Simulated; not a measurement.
# GaP (P6_3mc): dielectric-dependent hybrid calculation in Python

A script is to give a dielectric-dependent hybrid calculation; the system is GaP (P6_3mc).

Program: the Python package of the program. The levels of theory stand in the script. These are calculated values, not measurements.

### 1 The structure

It takes space group P6_3mc (No. 186, hexagonal). Conventional cell: a = 3.842 Å, b = 3.842 Å, c = 6.333 Å, α = 90.00°, β = 90.00°, γ = 120.00°. Ga (site symmetry 3m) has 4 P at 2.36 to 2.37 Å in its first shell of neighbours. P (site symmetry 3m) has 4 Ga at 2.36 to 2.37 Å in its first shell of neighbours.

The script holds or builds the structure itself.

### 2 Script

The input, ddh_gap.py:

```python
# -*- coding: utf-8 -*-
'''Dielectric-dependent hybrid for GaP.'''

import dft as az
import numpy as np


def count_gap(report):
    # lowest empty less highest filled band, counting bands; zero where they overlap
    return max(report.get('gap_by_band_count_ev') or 0.0, 0.0)

lattice = az.Lattice.of(
    [3.84171888, 0.0, 0.0],
    [-1.92085944, 3.32702615, 0.0],
    [0.0, 0.0, 6.33293273],
)
sites = [
    ('Ga', [2 / 3, 1 / 3, 0.50005449]),
    ('Ga', [1 / 3, 2 / 3, 5.449e-05]),
    ('P', [2 / 3, 1 / 3, 0.87394551]),
    ('P', [1 / 3, 2 / 3, 0.37394551]),
]
cell = az.Crystal(lattice=lattice)
for symbol, position in sites:
    cell = cell.atom(symbol, position)

calc = (
    cell.calculation()
    .kpoints(6, 6, 2, center='gamma')
    .occupations('fixed')
    .band_table()
)
semilocal = calc.functional('pbesol').run(threads=1, backend='cpu').report
hybrid = calc.functional(exchange='pbesol', correlation='pbesol', exact_fraction='inverse_dielectric').run(threads=1, backend='cpu').report
alpha = hybrid['hybrid']['exact_exchange_fraction']
print(f'fraction of exact exchange {alpha:.4f}, so eps_inf = {1 / alpha:.2f}')
print(f'gap by band count: {count_gap(semilocal):.3f} eV semilocal, {count_gap(hybrid):.3f} eV hybrid')
```

### 3 The calls as engine input

The package turns the script's settings into the engine's input (first run):

```yaml
crystal:
  lattice:
    - [3.84171888, 0.0, 0.0]
    - [-1.92085944, 3.32702615, 0.0]
    - [0.0, 0.0, 6.33293273]
  atoms:
    - { symbol: Ga, position: [0.6666666666666666, 0.3333333333333333, 0.50005449] }
    - { symbol: Ga, position: [0.3333333333333333, 0.6666666666666666, 5.449e-05] }
    - { symbol: P, position: [0.6666666666666666, 0.3333333333333333, 0.87394551] }
    - { symbol: P, position: [0.3333333333333333, 0.6666666666666666, 0.37394551] }
kpoints:
  mp_grid:
    grid: [6, 6, 2]
    shift: [0.0, 0.0, 0.0]
hamiltonian:
  xc: pbesol
scf:
  occupations:
    method: fixed
output:
  eigenvalues: true
```

### 4 Running it

On the command line:

```sh
$ python ddh_gap.py
```

Output:

```text
DeckWarning: basis.ecutwfc = 420 eV, auto-derived from the records' recommended cutoffs: set by Ga (normal level)
fraction of exact exchange 0.0960, so eps_inf = 10.42
gap by band count: 1.270 eV semilocal, 1.818 eV hybrid
```

(Warnings from the package without file and line.)

Wall time 4.6 min (1 thread of Arm Neoverse V2, shared host); peak memory 1.6 GiB.

### 5 Inputs of later runs

The engine's inputs for the other runs:

Run 2, against run 1:

```diff
@@ -16 +16,5 @@
-  xc: pbesol
+  xc:
+    exchange: pbesol
+    correlation: pbesol
+    exx:
+      coeff: inverse_dielectric
```

### 6 Run by run

From the records of these 2 runs:

| run | functional | hamiltonian.xc.exchange | hamiltonian.xc.correlation | energy (eV/atom) | gap on the mesh (eV) | SCF cycles | CPU time (s) |
| --- | --- | --- | --- | --- | --- | --- | --- |
| 1 | pbesol | not set | not set | -2242.0193 | 1.27 | 7 | 1.9 |
| 2 | not set | pbesol | pbesol | -2245.3111 | 1.82 | 10 | 270 |

Totals hang on method, basis and potentials, so only like runs compare.

### 7 Results

```
       quantity                                                             value
  runs compared                                                                 2
gap on the mesh  1.27 (pbesol) to 1.82 eV (the functional composed in the script)
```

What this shows: The fraction is 0.0960, one over a mean dielectric constant (a third of the trace) of 10.42. It opens the gap from 1.270 to 1.818 eV, by 0.55 eV. Notes:
- Averages over directions belong to no single polarisation, least of all in layered crystals.
- This cell is a computed structure, which may not be the phase found in nature.
- Levels are Kohn-Sham eigenvalues on this mesh, without spin-orbit coupling.
- The gaps are those of a coarse mesh; the run finds the dielectric constant of the semilocal functional on meshes of its own.
